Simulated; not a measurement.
# Se: a line through a two-coordinate scan

One line of a two-coordinate grid on Se (P3_121, No. 152; 3 atoms in the cell): shift of Se1 along [1 0 0] is varied, at c/a of the conventional cell at fixed volume = 1.058.

Method: DFT PBEsol+D3(BJ), scalar-relativistic, plane waves, PAW.

16 further runs of the same task are left out: 16 set aside as unsound or not needed.

## 1. Starting point

Symmetry: P3_121, No. 152, trigonal system. The conventional cell has a = 3.885 Å, b = 3.885 Å, c = 5.140 Å, α = 90.00°, β = 90.00°, γ = 120.00°. Se (site symmetry 2) has 2 Se at 2.45 Å as nearest neighbours.

Structure file:

```xyz
3
Lattice="3.8855 0.0000 0.0000 -1.9427 3.3649 0.0000 0.0000 0.0000 5.1397" Properties=species:S:1:pos:R:3 pbc="T T T"
Se    1.0144    0.0000    1.7132
Se   -0.5072    0.8785    3.4265
Se    1.4355    2.4864    0.0000
```

It is the result of an earlier relaxation at this level (volume 22.40 Å³/atom; gap on the mesh: 0.20 eV).

## 2. The scan

Atoms count from 1 in the order of the input.

The energy is mapped over a free internal coordinate and the cell.

First coordinate, shift of Se1 along [1 0 0], its symmetry partners moved as symmetry demands (measured in the relaxed cell): 7 values from −0.250 Å. Second coordinate, c/a of the conventional cell at fixed volume: 7 values from 1.058 to 1.587.

Nothing else is relaxed (all other coordinates fixed). Energies count from the relaxed crystal. Points are written as (first, second).

## 3. Point (−0.250 Å, 1.058)

input.yaml

```yaml
crystal:
  lattice:
    - [4.1855656779, 0.0, 0.0]
    - [-2.092782839, 3.6248062063, 0.0]
    - [0.0, 0.0, 4.4291656004]
  atoms:
    - { symbol: Se, position: [0.1967354469, 0.0, 0.3333333333] }
    - { symbol: Se, position: [0.0, 0.1967354469, 0.6666666667] }
    - { symbol: Se, position: [0.8032645531, 0.8032645531, 0.0] }
basis:
  ecutwfc: 420
kpoints:
  mp_grid: { grid: [12, 12, 8] }
hamiltonian:
  xc: pbesol
  dispersion: d3bj
scf:
  occupations: { method: gaussian, width: 0.03 }
output:
  forces: true
  stress: true
  eigenvalues: true
```

Launch:

```sh
> dft run input.yaml --threads 1 --pin off --max-ram 2048MiB --backend cpu --events-out ev --progress --plain --runs-dir out
```

Standard output, cut to the lines that bear on the results:

```text
Warning: RAYON_NUM_THREADS=1 ignored (pool sized by the plan → 1); use --threads N
[...]
Pseudopotentials: kind: paw
Pseudopotential: Se, paw, valence charge 16, recommended cutoff 420 eV (normal), Se.paw
Functional definition: PBEsol
[...]
Crystal: 3 atoms, lattice volume = 67.199 Å³
Basis set: ecut = 420 eV, 1281 PW (Γ), exchange–correlation on 60×60×60 points (8 copies of the dense FFT grid, shifted against one another)
Bands: 29, of which v1, the nominal top of the filled ones, is band 24 counted from 1 (23 counted from 0)
Symmetry: 6 space group operations
Space group: P3121 (ITA 152), of the structure as read, at distance tolerance 4.1e-5 Å
k-points: 131 of 1152 (time reversal used)
[...]
SCF iter   1: F=—  HF=-16270.616904 eV  |F-HF|=—  |Δ(HF+E_count)|=         —  Δρ=3.11e-3  dr2=4.51e-3  ethr=1.77e-3  ⟨swp⟩=6.4  Hψ=16753  notcnv=0
[...]
SCF iter   6: F=-16270.618097 eV  HF=-16270.618097 eV  |F-HF|=1.53e-8  |Δ(HF+E_count)|=   1.61e-8  Δρ=6.87e-6  dr2=2.97e-8  ethr=2.08e-10  ⟨swp⟩=8.9  Hψ=19476  notcnv=0
[...]
SCF converged after 6 iterations
Free energy (F): -16270.618097 eV
[...]
E sigma→0 (E₀):  -16270.618097 eV
Fermi energy:    10.819228 eV
[...]
--- Forces (eV/Å), atoms counted from 1 ---
  atom   1  Se     8.43408092     0.00000000    -0.00000000
  atom   2  Se    -4.21704046     7.30412833     0.00000000
  atom   3  Se    -4.21704046    -7.30412833    -0.00000000
[...]
--- Stress (GPa, compression-positive) ---
       26.591701      -0.000000      -0.000000
       -0.000000      26.591701       0.000000
       -0.000000       0.000000      55.847036
  P = ⅓ Tr σ = 36.3435 GPa (363.435 kbar)
--- Band table (eV; the first three rows and the last of 131) ---
[...]
```

It took 8.1 s on 1 thread of Intel Xeon 6975P-C (Granite Rapids), shared host; peak memory 0.49 GiB.

That is 993 meV/atom from the zero.

## 4. Grid point (−0.167 Å, 1.058)

Changes to input.yaml since step 3:

```diff
@@ -6,5 +6,5 @@
   atoms:
-    - { symbol: Se, position: [0.1967354469, 0.0, 0.3333333333] }
-    - { symbol: Se, position: [0.0, 0.1967354469, 0.6666666667] }
-    - { symbol: Se, position: [0.8032645531, 0.8032645531, 0.0] }
+    - { symbol: Se, position: [0.2181741568, 0.0, 0.3333333333] }
+    - { symbol: Se, position: [0.0, 0.2181741568, 0.6666666667] }
+    - { symbol: Se, position: [0.7818258432, 0.7818258432, 0.0] }
 basis:
```

Launch:

```sh
> dft run input.yaml --threads 1 --pin off --max-ram 2048MiB --backend cpu --events-out ev --progress --plain --runs-dir out
```

Standard output, cut to the lines that bear on the results:

```text
Warning: RAYON_NUM_THREADS=1 ignored (pool sized by the plan → 1); use --threads N
[...]
[... 3 set-up lines as earlier in the session ...]
[...]
Crystal: 3 atoms, lattice volume = 67.199 Å³
Basis set: ecut = 420 eV, 1281 PW (Γ), exchange–correlation on 60×60×60 points (8 copies of the dense FFT grid, shifted against one another)
Bands: 29, of which v1, the nominal top of the filled ones, is band 24 counted from 1 (23 counted from 0)
[... 2 set-up lines as earlier in the session ...]
k-points: 131 of 1152 (time reversal used)
[...]
SCF iter   1: F=—  HF=-16272.303423 eV  |F-HF|=—  |Δ(HF+E_count)|=         —  Δρ=2.68e-3  dr2=2.33e-3  ethr=1.77e-3  ⟨swp⟩=6.3  Hψ=17294  notcnv=0
[...]
SCF iter   6: F=-16272.303875 eV  HF=-16272.303875 eV  |F-HF|=1.09e-10  |Δ(HF+E_count)|=   1.76e-7  Δρ=3.34e-6  dr2=6.34e-9  ethr=2.08e-10  ⟨swp⟩=7.9  Hψ=17754  notcnv=0
[...]
SCF converged after 6 iterations
Free energy (F): -16272.303875 eV
[...]
E sigma→0 (E₀):  -16272.303875 eV
Fermi energy:    10.482703 eV
[...]
--- Forces (eV/Å), atoms counted from 1 ---
  atom   1  Se     4.35101036     0.00000000    -0.00000000
  atom   2  Se    -2.17550518     3.76808550     0.00000000
  atom   3  Se    -2.17550518    -3.76808550    -0.00000000
[...]
--- Stress (GPa, compression-positive) ---
       16.145372      -0.000000      -0.000000
       -0.000000      16.145372       0.000000
       -0.000000       0.000000      32.067822
  P = ⅓ Tr σ = 21.4529 GPa (214.529 kbar)
--- Band table (eV; the first three rows and the last of 131) ---
[...]
```

It took 8.8 s on 1 thread of Intel Xeon 6975P-C (Granite Rapids), shared host; peak memory 0.5 GiB.

On the map this point reads 431 meV/atom.

## 5. Point (−0.083 Å, 1.058)

Changes to input.yaml since step 4:

```diff
@@ -6,5 +6,5 @@
   atoms:
-    - { symbol: Se, position: [0.2181741568, 0.0, 0.3333333333] }
-    - { symbol: Se, position: [0.0, 0.2181741568, 0.6666666667] }
-    - { symbol: Se, position: [0.7818258432, 0.7818258432, 0.0] }
+    - { symbol: Se, position: [0.2396386035, 0.0, 0.3333333333] }
+    - { symbol: Se, position: [0.0, 0.2396386035, 0.6666666667] }
+    - { symbol: Se, position: [0.7603613965, 0.7603613965, 0.0] }
 basis:
```

Launch:

```sh
> dft run input.yaml --threads 1 --pin off --max-ram 2048MiB --backend cpu --events-out ev --progress --plain --runs-dir out
```

Standard output, cut to the lines that bear on the results:

```text
Warning: RAYON_NUM_THREADS=1 ignored (pool sized by the plan → 1); use --threads N
[...]
[... 3 set-up lines as earlier in the session ...]
[...]
Crystal: 3 atoms, lattice volume = 67.199 Å³
Basis set: ecut = 420 eV, 1281 PW (Γ), exchange–correlation on 60×60×60 points (8 copies of the dense FFT grid, shifted against one another)
Bands: 29, of which v1, the nominal top of the filled ones, is band 24 counted from 1 (23 counted from 0)
[... 2 set-up lines as earlier in the session ...]
k-points: 131 of 1152 (time reversal used)
[...]
SCF iter   1: F=—  HF=-16273.091287 eV  |F-HF|=—  |Δ(HF+E_count)|=         —  Δρ=2.58e-3  dr2=2.39e-3  ethr=1.77e-3  ⟨swp⟩=6.1  Hψ=16862  notcnv=0
[...]
SCF iter   6: F=-16273.091567 eV  HF=-16273.091567 eV  |F-HF|=4.49e-8  |Δ(HF+E_count)|=   1.55e-7  Δρ=5.38e-6  dr2=2.34e-8  ethr=2.08e-10  ⟨swp⟩=7.2  Hψ=17026  notcnv=0
[...]
SCF converged after 6 iterations
Free energy (F): -16273.091567 eV
[...]
E sigma→0 (E₀):  -16273.091549 eV
Entropy (-TS):   -0.000036 eV (-0.012 meV/atom)
Fermi energy:    10.239995 eV
[...]
--- Forces (eV/Å), atoms counted from 1 ---
  atom   1  Se     1.71300431     0.00000000    -0.00000000
  atom   2  Se    -0.85650216     1.48350525     0.00000000
  atom   3  Se    -0.85650216    -1.48350525    -0.00000000
[...]
--- Stress (GPa, compression-positive) ---
        7.707902      -0.000000      -0.000000
       -0.000000       7.707902       0.000000
       -0.000000       0.000000      17.091605
  P = ⅓ Tr σ = 10.8358 GPa (108.358 kbar)
--- Band table (eV; the first three rows and the last of 131) ---
[...]
```

Wall time 8 s (1 thread of Intel Xeon 6975P-C (Granite Rapids), shared host); peak memory 0.49 GiB.

On the map this point reads 168 meV/atom.

## 6. Grid point (0.000 Å, 1.058)

Changes to input.yaml since step 5:

```diff
@@ -6,5 +6,5 @@
   atoms:
-    - { symbol: Se, position: [0.2396386035, 0.0, 0.3333333333] }
-    - { symbol: Se, position: [0.0, 0.2396386035, 0.6666666667] }
-    - { symbol: Se, position: [0.7603613965, 0.7603613965, 0.0] }
+    - { symbol: Se, position: [0.2610773134, 0.0, 0.3333333333] }
+    - { symbol: Se, position: [0.0, 0.2610773134, 0.6666666667] }
+    - { symbol: Se, position: [0.7389226866, 0.7389226866, 0.0] }
 basis:
```

Launch:

```sh
> dft run input.yaml --threads 1 --pin off --max-ram 2048MiB --backend cpu --events-out ev --progress --plain --runs-dir out
```

Standard output, cut to the lines that bear on the results:

```text
[...]
SCF converged after 6 iterations
Free energy (F): -16273.342366 eV
[...]
E sigma→0 (E₀):  -16273.342293 eV
Entropy (-TS):   -0.000145 eV (-0.048 meV/atom)
Fermi energy:    10.110116 eV
[...]
--- Forces (eV/Å), atoms counted from 1 ---
  atom   1  Se     0.31814021     0.00000000    -0.00000000
  atom   2  Se    -0.15907010     0.27551750     0.00000000
  atom   3  Se    -0.15907010    -0.27551750    -0.00000000
[...]
--- Stress (GPa, compression-positive) ---
        1.443593      -0.000000      -0.000000
       -0.000000       1.443593       0.000000
       -0.000000       0.000000       7.398761
  P = ⅓ Tr σ = 3.4286 GPa (34.286 kbar)
--- Band table (eV; the first three rows and the last of 131) ---
[...]
```

It took 8.9 s on 1 thread of Intel Xeon 6975P-C (Granite Rapids), shared host; peak memory 0.49 GiB.

That is 84 meV/atom from the zero.

(Part 1 of 2 ends here.)
